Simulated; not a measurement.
# HOs4: one candidate of a structure search, part 2 of 2

Where does this trial cell of HOs4 go when cell and atoms are let free?

DFT PBE, scalar-relativistic, plane waves, PAW. Earlier steps stand in the parts before.

### Step 4. Final relaxation

The input, input.yaml:

```yaml
crystal:
  lattice:
    - [-2.58083604, 2.58083604, 2.58083604]
    - [2.58083604, -2.58083604, 2.58083604]
    - [2.58083604, 2.58083604, -2.58083604]
  atoms:
    - { symbol: H, position: [0.0, 0.0, 0.0] }
    - { symbol: Os, position: [0.0, 0.0, 0.5] }
    - { symbol: Os, position: [0.0, 0.5, 0.0] }
    - { symbol: Os, position: [0.5, 0.0, 0.0] }
    - { symbol: Os, position: [0.5, 0.5, 0.5] }
basis:
  ecutwfc: 420
kpoints:
  mp_grid: { grid: [10, 10, 10] }
hamiltonian:
  xc: pbe
scf:
  occupations: { method: gaussian, width: 0.1 }
output:
  forces: true
  stress: true
  eigenvalues: true
  write_density: true
  write_potential: true
  elf: true
  volumetric_format: npy
relax:
  adjacent_minimum: "off"
  f_tol: 0.01
  max_steps: 80
  cell: { stress_tol: 0.05 }
```

Started as:

```console
dft run input.yaml --threads 1 --pin off --max-ram 2048MiB --backend cpu --events-out ev --progress --plain --runs-dir out
```

What it wrote:

```text
Warning: RAYON_NUM_THREADS=1 ignored (pool sized by the plan → 1); use --threads N
Engine: dft, aarch64-unknown-linux-gnu
Pseudopotentials: kind: paw
Pseudopotential: H, paw, valence charge 1, recommended cutoff 420 eV (normal), H.paw
Pseudopotential: Os, paw, valence charge 16, recommended cutoff 420 eV (normal), Os.paw
Functional definition: PBE
  parameter kappa = 0.804
  parameter beta = 0.06672455060314922
  exchange = pbe_x(kappa = kappa, mu = beta*pi^2/3)
  correlation = pbe_c(beta = beta)
Crystal: 5 atoms, lattice volume = 68.761 Å³
Basis set: ecut = 420 eV, 1409 PW (Γ), exchange–correlation on 60×60×60 points (8 copies of the dense FFT grid, shifted against one another)
Bands: 39, of which v1, the nominal top of the filled ones, is band 33 counted from 1 (32 counted from 0)
Symmetry: 48 space group operations
Space group: Im-3m (ITA 229), of the structure as read, at distance tolerance 4.1e-5 Å
k-points: 47 of 1000
Non-local potential: H, projectors of the file, l = 0: 2, l = 1: 1
Non-local potential: Os, projectors of the file, l = 0: 3, l = 1: 2, l = 2: 2, l = 3: 1
PAW form: soft (Blöchl's): semilocal exchange-correlation on the pseudo side does not see the compensation charge
PAW one-centre angular grid: H, 110 points (default); XC on 64 Gauss nodes
PAW one-centre angular grid: Os, 590 points (default); XC on 64 Gauss nodes
Initial density: superposition of atomic densities (neutral atoms: chi_scale 0, normalization atom), corrected by the library's trained network
Initial wavefunctions: pseudopotential atomic-orbital guess
Functional: x = pbe(κ = 0.804, μ = 0.2195149727645171), c = pbe(β = 0.06672455060314922)
SCF iter   1: F=—  HF=-45547.021279 eV  |F-HF|=—  |Δ(HF+E_count)|=         —  Δρ=3.63e-3  dr2=3.75e-3  ethr=1.77e-3  ⟨swp⟩=5.2  Hψ=13471  notcnv=0  defer=25
automatic band count: the SCF goes on with 45 bands, as 39 were too few: the levels above may hold too much charge
preconditioner: auto → Kerker (q_TF=auto, 2.703 Å⁻¹)  [metal: Δε(μ)=0.009 eV  Ē_g=8.064 eV  σ=0.100 eV  W_gap=0.05  n_scr=18 (ndim 8)  ℏωp=25.7 eV  f_vac=0.000  D(μ)=7.62/eV (n_scr^D=86)]
SCF iter   2: F=—  HF=-45547.025003 eV  |F-HF|=—  |Δ(HF+E_count)|=   3.72e-3  Δρ=2.08e-3  dr2=1.34e-3  ethr=5.78e-6  ⟨swp⟩=2.1  Hψ=3206  notcnv=0  defer=43
SCF iter   3: F=—  HF=-45547.026429 eV  |F-HF|=—  |Δ(HF+E_count)|=   1.43e-3  Δρ=2.74e-4  dr2=3.86e-5  ethr=2.06e-6  ⟨swp⟩=2.0  Hψ=2518  notcnv=0  defer=43
SCF iter   4: F=—  HF=-45547.026460 eV  |F-HF|=—  |Δ(HF+E_count)|=   3.03e-5  Δρ=7.26e-5  dr2=2.99e-6  ethr=5.94e-8  ⟨swp⟩=2.1  Hψ=2541  notcnv=0  defer=43
iter 5 did not close the SCF: its close was put off for the readings that it lacked (scf_convergence_deferred on its scf_iter line)
SCF iter   5: F=-45547.026460 eV  HF=-45547.026460 eV  |F-HF|=1.20e-8  |Δ(HF+E_count)|=   6.04e-7  Δρ=1.12e-5  dr2=7.24e-8  ethr=4.60e-9  ⟨swp⟩=2.0  Hψ=2543  notcnv=0  defer=43
SCF iter   6: F=-45547.026460 eV  HF=-45547.026460 eV  |F-HF|=1.96e-9  |Δ(HF+E_count)|=   1.86e-8  Δρ=2.84e-6  dr2=6.91e-9  ethr=1.11e-10  ⟨swp⟩=9.9  Hψ=12146  notcnv=0
SCF 1 converged in 6 iterations: F = -45547.026460 eV  dr2 = 6.91e-9
relax step   1: F+E_penalty+E_count = -45547.02646039 eV  Δ(F+E_penalty+E_count) = +0.000e0 eV  max|allowed force component| = 1.536e-29 eV/Å  Δτ_max = 0.0000 Å  P = -0.335 GPa  Ω = 68.761 Å³  (6 SCF iters, dr2 threshold 1.00e-7 eV, accepted)
Crystal: 5 atoms, lattice volume = 68.533 Å³
Bands: 45, of which v1, the nominal top of the filled ones, is band 33 counted from 1 (32 counted from 0)
Initial density: handed on by an earlier stage of this run
Initial wavefunctions: those handed on with the density
iter 1 solved again at ethr=1.21e-8 eV; its pass at ethr=3.10e-3 eV (dr2=7.89e-6 eV) is discarded
SCF iter   1: F=—  HF=-45547.026426 eV  |F-HF|=—  |Δ(HF+E_count)|=         —  Δρ=9.66e-5  dr2=5.31e-6  ethr=1.21e-8  ⟨swp⟩=3.7  Hψ=9518  notcnv=0
preconditioner: auto → Kerker (q_TF=auto, 2.704 Å⁻¹)  [metal: Δε(μ)=0.008 eV  Ē_g=8.096 eV  σ=0.100 eV  W_gap=0.05  n_scr=18 (ndim 8)  ℏωp=25.8 eV  f_vac=0.000  D(μ)=7.59/eV (n_scr^D=86)]
SCF iter   2: F=—  HF=-45547.026437 eV  |F-HF|=—  |Δ(HF+E_count)|=   1.12e-5  Δρ=6.23e-5  dr2=2.51e-6  ethr=8.16e-9  ⟨swp⟩=1.0  Hψ=2115  notcnv=0
iter 3 did not close the SCF: its close was put off for the readings that it lacked (scf_convergence_deferred on its scf_iter line)
SCF iter   3: F=-45547.026437 eV  HF=-45547.026437 eV  |F-HF|=6.47e-9  |Δ(HF+E_count)|=   4.36e-9  Δρ=1.07e-5  dr2=9.92e-8  ethr=3.87e-9  ⟨swp⟩=1.0  Hψ=2116  notcnv=0
iter 4 did not close the SCF: its close was put off for the readings that it lacked (scf_convergence_deferred on its scf_iter line)
SCF iter   4: F=-45547.026437 eV  HF=-45547.026437 eV  |F-HF|=3.42e-10  |Δ(HF+E_count)|=   7.51e-9  Δρ=2.36e-6  dr2=2.61e-9  ethr=1.53e-10  ⟨swp⟩=2.3  Hψ=2798  notcnv=0
iter 5 did not close the SCF: its close was put off for the readings that it lacked (scf_convergence_deferred on its scf_iter line)
SCF iter   5: F=-45547.026437 eV  HF=-45547.026437 eV  |F-HF|=3.64e-11  |Δ(HF+E_count)|=  6.11e-10  Δρ=5.78e-7  dr2=1.33e-10  ethr=4.02e-12  ⟨swp⟩=2.2  Hψ=2614  notcnv=0
SCF iter   6: F=-45547.026437 eV  HF=-45547.026437 eV  |F-HF|=1.46e-11  |Δ(HF+E_count)|=  5.09e-11  Δρ=6.53e-8  dr2=2.01e-12  ethr=1.00e-12  ⟨swp⟩=4.0  Hψ=8290  notcnv=0
SCF 2 converged in 6 iterations: F = -45547.026437 eV  dr2 = 2.01e-12
relax step   2: F+E_penalty+E_count = -45547.02643743 eV  Δ(F+E_penalty+E_count) = +2.296e-5 eV  max|allowed force component| = 1.793e-29 eV/Å  Δτ_max = 0.0000 Å  P = +0.552 GPa  Ω = 68.533 Å³  energy of the carried Pulay correction = +1.293e-4 eV  (6 SCF iters, dr2 threshold 2.81e-7 eV, rejected (line search))
Crystal: 5 atoms, lattice volume = 68.675 Å³
iter 1 solved again at ethr=5.16e-9 eV; its pass at ethr=3.10e-3 eV (dr2=3.36e-6 eV) is discarded
SCF iter   1: F=—  HF=-45547.026589 eV  |F-HF|=—  |Δ(HF+E_count)|=         —  Δρ=6.12e-5  dr2=2.20e-6  ethr=5.16e-9  ⟨swp⟩=3.3  Hψ=9265  notcnv=0
preconditioner: auto → Kerker (q_TF=auto, 2.703 Å⁻¹)  [metal: Δε(μ)=0.008 eV  Ē_g=8.078 eV  σ=0.100 eV  W_gap=0.05  n_scr=18 (ndim 8)  ℏωp=25.7 eV  f_vac=0.000  D(μ)=7.62/eV (n_scr^D=86)]
SCF iter   2: F=—  HF=-45547.026600 eV  |F-HF|=—  |Δ(HF+E_count)|=   1.07e-5  Δρ=3.96e-5  dr2=1.05e-6  ethr=3.38e-9  ⟨swp⟩=1.0  Hψ=2115  notcnv=0
SCF iter   3: F=—  HF=-45547.026600 eV  |F-HF|=—  |Δ(HF+E_count)|=   1.36e-8  Δρ=6.86e-6  dr2=4.03e-8  ethr=1.61e-9  ⟨swp⟩=1.0  Hψ=2116  notcnv=0
SCF iter   4: F=—  HF=-45547.026600 eV  |F-HF|=—  |Δ(HF+E_count)|=   3.35e-9  Δρ=1.52e-6  dr2=1.10e-9  ethr=6.20e-11  ⟨swp⟩=2.2  Hψ=2783  notcnv=0
SCF iter   5: F=—  HF=-45547.026600 eV  |F-HF|=—  |Δ(HF+E_count)|=  2.47e-10  Δρ=3.79e-7  dr2=5.62e-11  ethr=1.69e-12  ⟨swp⟩=2.3  Hψ=2708  notcnv=0
SCF iter   6: F=-45547.026600 eV  HF=-45547.026600 eV  |F-HF|=2.18e-11  |Δ(HF+E_count)|=    0.00e0  Δρ=4.65e-8  dr2=1.03e-12  ethr=1.00e-12  ⟨swp⟩=5.0  Hψ=7557  notcnv=0
SCF 3 converged in 6 iterations: F = -45547.026600 eV  dr2 = 1.03e-12
relax step   3: F+E_penalty+E_count = -45547.02659988 eV  Δ(F+E_penalty+E_count) = -1.395e-4 eV  max|allowed force component| = 9.945e-29 eV/Å  Δτ_max = 0.0000 Å  P = -0.001 GPa  Ω = 68.675 Å³  energy of the carried Pulay correction = +4.888e-5 eV  (6 SCF iters, accepted)
Initial wavefunctions: pseudopotential atomic-orbital guess (no wavefunctions were taken with the density)
iter 1 solved again at ethr=4.45e-8 eV; its pass at ethr=3.10e-3 eV (dr2=2.89e-5 eV) is discarded
SCF iter   1: F=—  HF=-45547.026552 eV  |F-HF|=—  |Δ(HF+E_count)|=         —  Δρ=3.18e-6  dr2=1.03e-9  ethr=4.45e-8  ⟨swp⟩=3.6  Hψ=12587  notcnv=0
eigensolver tolerance schedule: the retry pair's looser diagonalisation over-reported the residual by 28150.79 of it (diagonalisation noise at 0.68 of the residual, at the tolerance the schedule requests for it); recorded, not acted on — ethr = c·dr2/N_el stays at c = 1.0e-1
SCF iter   2: F=—  HF=-45547.026559 eV  |F-HF|=—  |Δ(HF+E_count)|=   7.11e-6  Δρ=1.66e-6  dr2=3.00e-10  ethr=1.58e-12  ⟨swp⟩=3.4  Hψ=4888  notcnv=0
iter 3 did not close the SCF: its close was put off for the readings that it lacked (scf_convergence_deferred on its scf_iter line)
SCF iter   3: F=-45547.026559 eV  HF=-45547.026559 eV  |F-HF|=7.28e-12  |Δ(HF+E_count)|=  1.09e-10  Δρ=1.83e-7  dr2=1.16e-11  ethr=1.00e-12  ⟨swp⟩=2.0  Hψ=2909  notcnv=0
iter 4 did not close the SCF: its close was put off for the readings that it lacked (scf_convergence_deferred on its scf_iter line)
SCF iter   4: F=-45547.026559 eV  HF=-45547.026559 eV  |F-HF|=7.28e-12  |Δ(HF+E_count)|=  7.28e-12  Δρ=8.06e-8  dr2=2.42e-12  ethr=1.00e-12  ⟨swp⟩=1.0  Hψ=2115  notcnv=0
iter 5 did not close the SCF: its close was put off for the readings that it lacked (scf_convergence_deferred on its scf_iter line)
SCF iter   5: F=-45547.026559 eV  HF=-45547.026559 eV  |F-HF|=1.46e-11  |Δ(HF+E_count)|=  7.28e-12  Δρ=1.01e-8  dr2=5.32e-14  ethr=1.00e-12  ⟨swp⟩=1.0  Hψ=2115  notcnv=0
iter 6 did not close the SCF: its close was put off for the readings that it lacked (scf_convergence_deferred on its scf_iter line)
SCF iter   6: F=-45547.026559 eV  HF=-45547.026559 eV  |F-HF|=7.28e-12  |Δ(HF+E_count)|=  1.46e-11  Δρ=1.74e-9  dr2=3.13e-15  ethr=1.00e-12  ⟨swp⟩=1.0  Hψ=2115  notcnv=0
SCF iter   7: F=-45547.026559 eV  HF=-45547.026559 eV  |F-HF|=0.00e0  |Δ(HF+E_count)|=  3.64e-11  Δρ=4.83e-10  dr2=1.29e-16  ethr=1.00e-12  ⟨swp⟩=2.0  Hψ=5089  notcnv=0
SCF 4 converged in 7 iterations: F = -45547.026559 eV  dr2 = 1.29e-16
relax step   4: F+E_penalty+E_count = -45547.02655869 eV  Δ(F+E_penalty+E_count) = +4.118e-5 eV  max|allowed force component| = 9.440e-29 eV/Å  Δτ_max = 0.0000 Å  P = -0.001 GPa  Ω = 68.675 Å³  stress off target by 8.09e-4 GPa  SCF on the basis re-selected at this cell (its energy is not comparable with the rows above)  (7 SCF iters)
basis re-selected at this cell: Δ(F+E_penalty+E_count) = +4.118e-5 eV, ΔP = +0.000 GPa vs the last step (what re-selecting the basis moved, of the pressure what is left beyond the Pulay correction that the steps carried, after the strain that the cell walked since its last selection, with what the two solves' SCF thresholds leave and, on support functions, any second-order correction that the steps lacked; it is no measure of the basis error at this ecutwfc). This SCF's stress stands 8.09e-4 GPa from its target on what of the cell is left free (relax.cell.stress_tol is 5.00e-2 GPa) and its largest allowed force component is 9.44e-29 eV/Å (relax.f_tol is 1.00e-2 eV/Å): within both
SCF converged after 7 iterations
Free energy (F): -45547.026559 eV
Harris-Foulkes:  -45547.026559 eV  (|F-HF|=0.00e0)
Internal energy: -45546.988444 eV  (E = F + TS)
E sigma→0 (E₀):  -45547.007502 eV
Entropy (-TS):   -0.038114 eV (-7.623 meV/atom)
Fermi energy:    20.795509 eV
--- Per-component energies (eV) ---
  E_band       = -553.040254
  E_kinetic    = 2263.223435
  E_local      = -4171.737032  (includes V_loc(G=0)·N_el)
  E_nonlocal   = -3.463178
  E_hartree    = 1670.554334
  E_xc         = -1071.620538
  E_vxc        = -1142.158058  (∫ρ·V_xc dr)
  E_paw        = -36048.611113  (= ΣΔE_a)
  E_vpaw       = -840.013229  (= ΣTr[D̂ρ^β])
  E_aug_tail   = -0.000861  (compensation charges beyond the density's cutoff)
  E_ewald      = -8185.333492
  E_smearing   = -0.038114  (= −TS)
  E_closure    = 0.000000  (closes the sum)
  Σ components = -45547.026559   (vs F -45547.026559, Δ=0.00e0)
--- Forces (eV/Å), atoms counted from 1 ---
  atom   1  H      0.00000000    -0.00000000     0.00000000
  atom   2  Os    -0.00000000    -0.00000000     0.00000000
  atom   3  Os    -0.00000000     0.00000000     0.00000000
  atom   4  Os    -0.00000000     0.00000000    -0.00000000
  atom   5  Os     0.00000000     0.00000000    -0.00000000
  max |Σ_I F_I| component: 2.64e-28 eV/Å
--- Stress (GPa, compression-positive) ---
       -0.000809      -0.000000       0.000000
       -0.000000      -0.000809      -0.000000
        0.000000      -0.000000      -0.000809
  P = ⅓ Tr σ = -0.0008 GPa (-0.008 kbar)
--- Band table (eV; the first three rows and the last of 47) ---
  k-point 0: bands = ["-65.4835", "-65.3589", "-65.3589", "-65.3589", "-25.3263", "-25.3263", "-25.3263", "-25.2771", "-25.2771", "-25.2771", "-24.4957", "-24.4957", "-24.4957", "-24.3801", "-24.3193", "-24.3193", "9.8760", "13.0467", "14.3045", "14.3045", "14.9680", "14.9680", "16.2868", "16.2868", "16.2868", "20.2926", "20.2926", "20.2926", "20.4290", "20.4290", "20.4290", "22.8970", "22.8970", "22.8970", "24.2101", "24.2101", "24.2101", "25.1255", "25.1255", "25.1255", "25.2244", "25.2244", "25.2244", "26.0831", "32.7804"]
  k-point 1: bands = ["-65.4805", "-65.3619", "-65.3589", "-65.3589", "-25.3195", "-25.3188", "-25.3030", "-25.2673", "-25.2661", "-25.2540", "-24.5184", "-24.5163", "-24.4918", "-24.3986", "-24.3430", "-24.3284", "10.0162", "13.1656", "14.3993", "14.4246", "15.0356", "15.0944", "16.2206", "16.3916", "16.4025", "19.9927", "20.0970", "20.1502", "20.1569", "20.4075", "20.4311", "22.6748", "22.7723", "22.8221", "23.3659", "23.6354", "23.6904", "24.0961", "24.8768", "24.9725", "25.8598", "26.2491", "26.4852", "26.5239", "32.9152"]
  k-point 2: bands = ["-65.4716", "-65.3707", "-65.3590", "-65.3590", "-25.3110", "-25.3100", "-25.2353", "-25.2271", "-25.2209", "-25.1868", "-24.5833", "-24.5758", "-24.4804", "-24.4608", "-24.4119", "-24.3465", "10.4166", "13.5009", "14.6771", "14.7593", "15.2393", "15.4703", "16.0372", "16.6895", "16.7393", "19.2436", "19.4720", "19.5770", "19.7332", "20.4812", "20.5730", "21.9317", "21.9939", "22.4438", "22.4595", "22.6069", "22.8643", "23.0246", "24.7450", "25.3337", "26.7915", "27.1556", "27.2462", "27.8143", "33.3146"]
  k-point 46: bands = ["-65.4206", "-65.4206", "-65.4206", "-65.2983", "-25.4687", "-25.3897", "-25.3897", "-25.1957", "-25.1957", "-25.1957", "-24.4360", "-24.4360", "-24.4360", "-24.3958", "-24.3958", "-24.3958", "14.3988", "14.3988", "14.3988", "14.4262", "15.5746", "15.5746", "15.5746", "15.7834", "15.7834", "15.7834", "19.6189", "19.6189", "19.6226", "19.6226", "19.6226", "19.8273", "19.8273", "19.8273", "23.1380", "23.2633", "23.2633", "25.4478", "25.4478", "26.2938", "27.4506", "27.4506", "27.4506", "31.3378", "31.3378"]
--- Relaxed structure (3 steps of the walk, 2 accepted, 1 SCFs on fresh bases) ---
  F+E_penalty+E_count = -45547.02655869 eV   max|allowed force component| = 9.440e-29 eV/Å   (the final SCF, on the basis selected at the relaxed cell)
  cell:  # Å, volume = 68.6747 Å³
    - [-2.579757352868909, 2.579757352868909, 2.579757352868909]
    - [2.579757352868909, -2.579757352868909, 2.579757352868909]
    - [2.579757352868909, 2.579757352868909, -2.579757352868909]
  atoms:
    - { symbol: H, position: [-3.5774447781434744e-48, -1.168361318905394e-46, -1.1750058550611861e-46] }
    - { symbol: Os, position: [0.0, 0.0, 0.5000000000000001] }
    - { symbol: Os, position: [0.0, 0.5000000000000001, 0.0] }
    - { symbol: Os, position: [0.5000000000000001, 0.0, 0.0] }
    - { symbol: Os, position: [0.5000000000000001, 0.5000000000000001, 0.5000000000000001] }
```

Wall time 27 s (1 thread of Arm Neoverse V2, shared host); peak memory 0.4 GiB.

Relaxation path:

| step | energy from step 1 (eV/cell) | largest force component (eV/Å) | pressure (GPa) | volume (Å³) |
| --- | --- | --- | --- | --- |
| 1 | 0.0000 | 0.0000 | -0.34 | 68.76 |
| 2 | 0.0000 | 0.0000 | 0.55 | 68.53 |
| 3 | -0.0001 | 0.0000 | 0.00 | 68.67 |
| 4 | -0.0001 | 0.0000 | 0.00 | 68.67 |

Step 1 is the start. Step 4 repeats the geometry before it on a plane-wave basis chosen anew for that cell, so its energy need not be comparable with the rows above. Step 2 was tried and not accepted.

Lengths and angles in the start's conventional setting:

|  | before | after | change |
| --- | --- | --- | --- |
| a (Å) | 5.162 | 5.160 | 0.0 % |
| b (Å) | 5.162 | 5.160 | 0.0 % |
| c (Å) | 5.162 | 5.160 | 0.0 % |
| volume (Å³/atom) | 13.75 | 13.73 | -0.1 % |
| shortest distance (Å) | 2.235 | 2.234 | 0.0 % |
| space group (0.01 Å) | Im-3m | Im-3m | same |

The run keeps the 48 symmetry operations of the start, so it could not have lowered the symmetry.

Axes a, b and c in the maps are those of this run's conventional cell (a, b, c = 5.160, 5.160, 5.160 Å).

Density in a lattice plane of the grid's cell (edges 5.16 and 5.16 Å, at 0.250 of the third edge), which holds Os.

Values in e/Å³, 12 rows by 12 columns:
```
0.26 0.39 0.95 1.51 0.95 0.39 0.26 0.39 0.95 1.51 0.95 0.39
0.43 0.95 4.11 6.34 4.10 0.95 0.43 0.95 4.10 6.34 4.11 0.95
0.54 1.51 6.34 7.93 6.34 1.51 0.54 1.51 6.34 7.93 6.34 1.51
0.43 0.95 4.10 6.34 4.11 0.95 0.43 0.95 4.11 6.34 4.10 0.95
0.26 0.39 0.95 1.51 0.95 0.39 0.26 0.39 0.95 1.51 0.95 0.39
0.19 0.26 0.43 0.54 0.43 0.26 0.20 0.26 0.43 0.54 0.43 0.26
0.26 0.39 0.95 1.51 0.95 0.39 0.26 0.39 0.95 1.51 0.95 0.39
0.43 0.95 4.11 6.34 4.11 0.95 0.43 0.95 4.11 6.34 4.10 0.95
0.54 1.51 6.34 7.93 6.34 1.51 0.54 1.51 6.34 7.93 6.34 1.51
0.43 0.95 4.11 6.34 4.11 0.95 0.43 0.95 4.10 6.34 4.11 0.95
0.26 0.39 0.95 1.51 0.95 0.39 0.26 0.39 0.95 1.51 0.95 0.39
0.20 0.26 0.43 0.54 0.43 0.26 0.19 0.26 0.43 0.54 0.43 0.26
```
Columns run along the first of these edges and rows up along the second, over one cell in 12 and 12 even steps from the bottom left corner. Atoms in the plane (fractional): Os at (0.25, 0.75), Os at (0.75, 0.75), Os at (0.75, 0.25), Os at (0.25, 0.25).

ELF in the same plane.

Ten even steps from ' ' (0.24) to '@' (0.68):
```
      ....::::::..................::::::....    
..    ..--++**++--..  ..::..  ..--++**++--..    
::....==%%@@@@@@%%==....::....==%%@@@@@@%%==....
::..--##@@%%**%%@@##--::--::--##@@%%**%%@@##--..
::::==%%@@++--++@@%%==::::::==%%@@++--++@@%%==::
--::--##@@%%**%%@@##--..::..--##@@%%**%%@@##--::
::....==%%@@@@@@%%==....::....==%%@@@@@@%%==....
::..  ..--++**++--..    ..    ..--++**++--..  ..
..........::::::....          ....::::::........
    ..::::--::::::::..      ....::::::--::::..  
..........::::::....          ....::::::........
::..  ..--++**++--..    ..    ..--++**++--..  ..
::....==%%@@@@@@%%==....::....==%%@@@@@@%%==....
--::--##@@%%**%%@@##--..::..--##@@%%**%%@@##--::
::::==%%@@++--++@@%%==::::::==%%@@++--++@@%%==::
::..--##@@%%**%%@@##--::--::--##@@%%**%%@@##--..
::....==%%@@@@@@%%==....::....==%%@@@@@@%%==....
..    ..--++**++--..  ..::..  ..--++**++--..    
      ....::::::..................::::::....    
    ..::::::::--::::..      ..::::--::::::....  
```
Columns run along the first of these edges and rows up along the second, over one cell in 24 and 20 even steps from the bottom left corner. Atoms in the plane (fractional): Os at (0.25, 0.75), Os at (0.75, 0.75), Os at (0.75, 0.25), Os at (0.25, 0.25).

Both are smooth fields of the valence electrons: close to the nuclei they are not physical.

Outside the cores ELF peaks at 0.96 at H.

### Step 5. Results

This closing draws on all 2 parts.

```
                                                              quantity                                                                      value
                                symmetry at the end (tolerance 0.05 Å)                                                space group Im-3m (No. 229)
                                                     conventional cell  a = 5.160 Å, b = 5.160 Å, c = 5.160 Å, α = 90.00°, β = 90.00°, γ = 90.00°
                                                                volume                                                              13.73 Å³/atom
energy over the elements (uncorrected; H, N, O, F and Cl as molecules)                                                              +1.41 eV/atom
                                                       gap on the mesh                                                               none (metal)
```

The space group Im-3m (No. 229) is kept, at nearly the size of the first guess. With a positive formation energy it can't be a ground state. No finished test with a distortion of lower symmetry is shown, so the end may be a saddle point. The runs treat Os without spin-orbit coupling. Other magnetic orders were not searched.
